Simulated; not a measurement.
# BClH6Si2: single points with varied inputs, part 2 of 2

Gaussian basis; the settings change from run to run. Earlier steps stand in the parts before.

## Step 7: wB97X-V/pcseg-2

This run has atoms shaken by 0.15 Å, a grid of angular degree 23.

in.yaml reads:

```yaml
crystal:
  periodic: [false, false, false]
  atoms:
    - {symbol: Si, position_ang: [-1.379487, 0.427259, -0.627943]}
    - {symbol: B, position_ang: [-0.222617, -0.582031, -0.062494]}
    - {symbol: Si, position_ang: [1.377775, -0.247483, 0.647948]}
    - {symbol: Cl, position_ang: [3.173862, -1.519153, 0.733498]}
    - {symbol: H, position_ang: [-2.841261, -0.009400, -0.503328]}
    - {symbol: H, position_ang: [-1.628603, 1.465124, 0.229262]}
    - {symbol: H, position_ang: [-1.625317, 1.089484, -2.084516]}
    - {symbol: H, position_ang: [0.050532, -1.409291, -1.285549]}
    - {symbol: H, position_ang: [2.126911, 1.214310, 0.229896]}
    - {symbol: H, position_ang: [1.092094, -0.078253, 2.446308]}
basis:
  gaussian: {orbitals: pcseg-2, final_grid: {core_spheres: 8, valence_spheres: 7, degree: 23}}
hamiltonian: {xc: {name: wB97X-V}}
output: {forces: true}
```

On the command line:

```sh
> dft run in.yaml --threads 2 --pin off --events-out ev --progress --plain --max-ram 4352MiB
```

Standard output (excerpt; [...] marks lines left out):

```text
Functional definition: wB97X-V
  name "wB97X-V"
  cite "Mardirossian & Head-Gordon, Phys. Chem. Chem. Phys. 16, 9904 (2014) doi:10.1039/C3CP54374A"
  cite "Becke, J. Chem. Phys. 107, 8554 (1997) doi:10.1063/1.475007"
  cite "Vydrov & Van Voorhis, J. Chem. Phys. 133, 244103 (2010) doi:10.1063/1.3521275"
[...]
      + integral(e_c_pw_opposite_spin*poly(b97_u_opposite, cos0, cos1)) + vv10(b, c)
1276 factors; their error is unknown
292 factors; integrals over basis functions are off by at most 5.5e-5 eV
[...]
mean field -29043.66912146 eV, -1067.3351537075 hartree, gradient 3.5e-5 eV, S^2 0.000000; 0 other end points of the search recorded, 0 dependent functions left out
[...]
reference -29043.66911810 eV, -1067.3351535842 hartree; 28, 28 occupied and 188, 188 virtual orbitals, 1276 factors
Total energy: -29043.66911810 eV, -1067.3351535842 hartree
Atom 0 at    -1.379487     0.427259    -0.627943 Å, force    -9.562350     6.086888    -5.163762 eV/Å
Atom 1 at    -0.222617    -0.582031    -0.062494 Å, force     5.679484    -8.693451    -3.118038 eV/Å
Atom 2 at     1.377775    -0.247483     0.647948 Å, force     5.933751     2.093715     5.607904 eV/Å
Atom 3 at     3.173862    -1.519153     0.733498 Å, force    -1.769872     0.783710    -0.430109 eV/Å
Atom 4 at    -2.841261    -0.009400    -0.503328 Å, force     0.554950    -0.744690    -0.046709 eV/Å
Atom 5 at    -1.628603     1.465124     0.229262 Å, force    -0.074550     2.604720     1.626322 eV/Å
Atom 6 at    -1.625317     1.089484    -2.084516 Å, force     1.049597    -1.086314     1.289778 eV/Å
Atom 7 at     0.050532    -1.409291    -1.285549 Å, force    -0.673491     1.265276     2.835497 eV/Å
Atom 8 at     2.126911     1.214310     0.229896 Å, force    -1.530972    -2.100886     0.308105 eV/Å
Atom 9 at     1.092094    -0.078253     2.446308 Å, force     0.393452    -0.208967    -2.908989 eV/Å
Dipole moment:    -0.372463     0.048679    -0.235178 e Å
```

Run time: 15 s. Hardware: 2 threads of Intel Xeon at 2.70GHz, shared host; peak memory 0.63 GiB.

Largest force 12.456 eV/Å, dipole 2.13 D.

## Step 8: r2SCANh/6-31G*

Options: a point charge of 1.00 e beside it, D4 dispersion, the search for lower states set to light.

in.yaml reads:

```yaml
crystal:
  periodic: [false, false, false]
  atoms:
    - {symbol: Si, position_ang: [-1.587774, 0.528372, -0.600581]}
    - {symbol: B, position_ang: [-0.021291, -0.712396, -0.387277]}
    - {symbol: Si, position_ang: [1.515596, -0.198853, 0.777937]}
    - {symbol: Cl, position_ang: [3.129873, -1.484235, 0.723305]}
    - {symbol: H, position_ang: [-2.881124, -0.201485, -0.492226]}
    - {symbol: H, position_ang: [-1.598461, 1.664769, 0.359806]}
    - {symbol: H, position_ang: [-1.479563, 1.088616, -1.980775]}
    - {symbol: H, position_ang: [-0.037030, -1.744465, -0.989818]}
    - {symbol: H, position_ang: [2.012840, 1.153511, 0.407133]}
    - {symbol: H, position_ang: [1.030134, -0.144934, 2.185298]}
basis:
  gaussian: {orbitals: "6-31G*", point_charges: [{charge: 1.00, position_ang: [7.994, 0.246, -0.030]}]}
hamiltonian: {xc: {name: r2SCANh}, dispersion: d4}
scf: {lower_state_search: light}
output: {forces: true}
```

Launched as before.

Standard output (excerpt; [...] marks lines left out):

```text
Functional definition: r2SCANh
  name "r2SCANh"
  cite "Bursch, Neugebauer, Ehlert & Grimme, J. Chem. Phys. 156, 134105 (2022) doi:10.1063/5.0086040"
  cite "Furness, Kaplan, Ning, Perdew & Sun, J. Phys. Chem. Lett. 11, 8208 (2020) doi:10.1021/acs.jpclett.0c02405"
  cite "Furness, Kaplan, Ning, Perdew & Sun, J. Phys. Chem. Lett. 11, 9248 (2020) doi:10.1021/acs.jpclett.0c03077"
  parent r2scan
[...]
828 factors; integrals over basis functions are off by at most 7.6e-4 eV
[...]
mean field -29047.61034181 eV, -1067.4799908842 hartree, gradient 6.5e-5 eV, S^2 0.000000; 0 other end points of the search recorded, 0 dependent functions left out
[...]
reference -29047.61035239 eV, -1067.4799912731 hartree; 28, 28 occupied and 56, 56 virtual orbitals, 828 factors
Total energy: -29047.67085403 eV, -1067.4822146671 hartree
Atom 0 at    -1.587774     0.528372    -0.600581 Å, force    -0.149136     0.076964     0.029203 eV/Å
Atom 1 at    -0.021291    -0.712396    -0.387277 Å, force    -0.002875    -0.074460    -0.070137 eV/Å
Atom 2 at     1.515596    -0.198853     0.777937 Å, force    -0.634471     0.299177     0.045137 eV/Å
Atom 3 at     3.129873    -1.484235     0.723305 Å, force     0.534419    -0.236053    -0.008279 eV/Å
Atom 4 at    -2.881124    -0.201485    -0.492226 Å, force     0.051520    -0.001344    -0.009049 eV/Å
Atom 5 at    -1.598461     1.664769     0.359806 Å, force     0.025413    -0.001614    -0.010635 eV/Å
Atom 6 at    -1.479563     1.088616    -1.980775 Å, force     0.025694    -0.015567     0.011256 eV/Å
Atom 7 at    -0.037030    -1.744465    -0.989818 Å, force     0.015005    -0.018948    -0.003704 eV/Å
Atom 8 at     2.012840     1.153511     0.407133 Å, force     0.092636     0.003259     0.019631 eV/Å
Atom 9 at     1.030134    -0.144934     2.185298 Å, force     0.101551     0.001761    -0.018206 eV/Å
Dipole moment:    -0.577404     0.166927    -0.087914 e Å
```

Run time: 4.6 s. Hardware: 2 threads of Intel Xeon at 2.70GHz, shared host; peak memory 0.5 GiB.

Largest force 0.703 eV/Å, dipole 2.92 D.

## Step 9: HSE06/cc-pVTZ-DK

Options: D3(BJ) with three-body dispersion.

Changes to in.yaml since step 8:

```diff
@@ -14,5 +14,4 @@
 basis:
-  gaussian: {orbitals: "6-31G*", point_charges: [{charge: 1.00, position_ang: [7.994, 0.246, -0.030]}]}
-hamiltonian: {xc: {name: r2SCANh}, dispersion: d4}
-scf: {lower_state_search: light}
+  gaussian: {orbitals: cc-pVTZ-DK}
+hamiltonian: {xc: {name: HSE06}, dispersion: d3bjatm}
 output: {forces: true}
```

The command is unchanged.

Standard output (excerpt; [...] marks lines left out):

```text
Functional definition: HSE06
  name "HSE06"
  cite "Heyd, Scuseria & Ernzerhof, J. Chem. Phys. 118, 8207 (2003) doi:10.1063/1.1564060"
  cite "Krukau, Vydrov, Izmaylov & Scuseria, J. Chem. Phys. 125, 224106 (2006) doi:10.1063/1.2404663"
  cite "Heyd & Scuseria, J. Chem. Phys. 120, 7274 (2004) doi:10.1063/1.1668634"
  cite "Ernzerhof & Perdew, J. Chem. Phys. 109, 3313 (1998) doi:10.1063/1.476928"
  cite "Perdew, Burke & Ernzerhof, Phys. Rev. Lett. 77, 3865 (1996) doi:10.1103/PhysRevLett.77.3865"
  parent pbe
[...]
  # The whole range is PBE's own exchange, as in plane waves. The composition of these papers is wPBEh.
[...]
1449 factors; their error is unknown
118 factors; integrals over basis functions are off by at most 6.8e-7 eV
[...]
Relativity: scalar
Atom 0 at    -1.587774     0.528372    -0.600581 Å, force     0.005112    -0.002807     0.005734 eV/Å
Atom 1 at    -0.021291    -0.712396    -0.387277 Å, force    -0.009629    -0.058946    -0.037536 eV/Å
Atom 2 at     1.515596    -0.198853     0.777937 Å, force    -0.107790     0.074077    -0.004392 eV/Å
Atom 3 at     3.129873    -1.484235     0.723305 Å, force     0.136390    -0.104471    -0.001869 eV/Å
Atom 4 at    -2.881124    -0.201485    -0.492226 Å, force    -0.032362    -0.014639     0.000074 eV/Å
Atom 5 at    -1.598461     1.664769     0.359806 Å, force    -0.002719     0.030120     0.021506 eV/Å
Atom 6 at    -1.479563     1.088616    -1.980775 Å, force    -0.001993     0.014512    -0.031061 eV/Å
Atom 7 at    -0.037030    -1.744465    -0.989818 Å, force     0.002666     0.018721     0.011565 eV/Å
Atom 8 at     2.012840     1.153511     0.407133 Å, force     0.018603     0.039464    -0.006097 eV/Å
Atom 9 at     1.030134    -0.144934     2.185298 Å, force    -0.008279     0.003969     0.042076 eV/Å
Dipole moment:    -0.268979     0.100701    -0.055065 e Å
```

Run time: 12 s. Hardware: 2 threads of Intel Xeon at 2.70GHz, shared host; peak memory 0.64 GiB.

Largest force 0.172 eV/Å, dipole 1.40 D.

## Step 10: B3LYP5/def2-SVP

This run has multiplicity 3, density fitting with cc-pVTZ-jkfit, a grid of angular degree 47, a point charge of 2.00 e beside it.

Changes to in.yaml since step 9:

```diff
@@ -14,4 +14,4 @@
 basis:
-  gaussian: {orbitals: cc-pVTZ-DK}
-hamiltonian: {xc: {name: HSE06}, dispersion: d3bjatm}
-output: {forces: true}
+  gaussian: {orbitals: def2-SVP, fitting: {mean_field: cc-pVTZ-jkfit}, final_grid: {core_spheres: 20, valence_spheres: 16, degree: 47}, point_charges: [{charge: 2.00, position_ang: [7.854, 0.276, -0.652]}]}
+magnetization: {spin_polarized: true, initial_magnetization: 2}
+hamiltonian: {xc: {name: B3LYP5}}
```

Same command.

Standard output (excerpt; [...] marks lines left out):

```text
Functional definition: B3LYP5
  name "B3LYP5"
  cite "Stephens, Devlin, Chabalowski & Frisch, J. Phys. Chem. 98, 11623 (1994) doi:10.1021/j100096a001"
  cite "Becke, Phys. Rev. A 38, 3098 (1988) doi:10.1103/PhysRevA.38.3098"
  cite "Lee, Yang & Parr, Phys. Rev. B 37, 785 (1988) doi:10.1103/PhysRevB.37.785"
  cite "Vosko, Wilk & Nusair, Can. J. Phys. 58, 1200 (1980) doi:10.1139/p80-159"
[...]
622 factors; integrals over basis functions are off by at most 1.0e-1 eV
[...]
mean field -29035.86114389 eV, -1067.0482158245 hartree, gradient 3.6e-5 eV, S^2 2.006323; 2 other end points of the search recorded, 0 dependent functions left out
reference -29035.86142022 eV, -1067.0482259793 hartree; 29, 27 occupied and 69, 71 virtual orbitals, 622 factors
Total energy: -29035.86142022 eV, -1067.0482259793 hartree
```

It took 7.5 s on 2 threads of Intel Xeon at 2.70GHz, shared host; peak memory 0.5 GiB.

⟨S²⟩ 2.006.

## Step 11: All runs side by side

| level | charge | multiplicity | geometry | functions | energy (eV) | time |
| --- | --- | --- | --- | --- | --- | --- |
| SVWN5/cc-pVTZ-DK | 0 | 1 | relaxed | 216 | -29011.534 | 4.3 s |
| PBE0-DH/cc-pVTZ | -1 | 2 | relaxed, point charge | 216 | -29046.808 | 17 s |
| B3LYP5/def2-mTZVP | 0 | 1 | relaxed | 103 | -29048.380 | 5.5 s |
| PBE-QIDH/x2c-TZVPPall | 0 | 1 | relaxed | 241 | -29105.663 | 24 s |
| RPA/def2-mTZVP | 0 | 1 | relaxed | 103 | -29011.522 | 3.9 s |
| wB97X-V/pcseg-2 | 0 | 1 | shaken | 216 | -29043.669 | 15 s |
| r2SCANh/6-31G* | 0 | 1 | relaxed, point charge | 84 | -29047.671 | 4.6 s |
| HSE06/cc-pVTZ-DK | 0 | 1 | relaxed | 216 | -29112.772 | 12 s |
| B3LYP5/def2-SVP | 0 | 3 | relaxed, point charge | 98 | -29035.861 | 7.5 s |

## Step 12: Outcome

The summary covers parts 1 to 2.

| quantity | value |
| --- | --- |
| runs | 9 |
| quickest | RPA/def2-mTZVP, 3.9 s |
| slowest | PBE-QIDH/x2c-TZVPPall, 24 s |
| spread of total energies, same state and geometry | 101.2 eV |
| dipole, same state and geometry | 1.35 to 1.64 D |

Run time spans a factor of 6, from RPA/def2-mTZVP to PBE-QIDH/x2c-TZVPPall. The jobs differ in tasks and options as well as level. Total energies at one charge and spin differ by 101 eV between levels, so only differences within one level mean anything. Some of these runs are scalar-relativistic and others not, which shifts the totals of all-electron atoms past neon by eV; core potentials, where a basis has them, take the core out of the total altogether. At the PBE0-D4/def2-TZVP geometry and in the same state, runs without warnings or point charges leave forces up to 0.53 eV/Å (B3LYP5/def2-mTZVP), against 12.5 eV/Å where the atoms were moved. At that geometry and state the dipole changes by 21 % between the lowest and highest value.
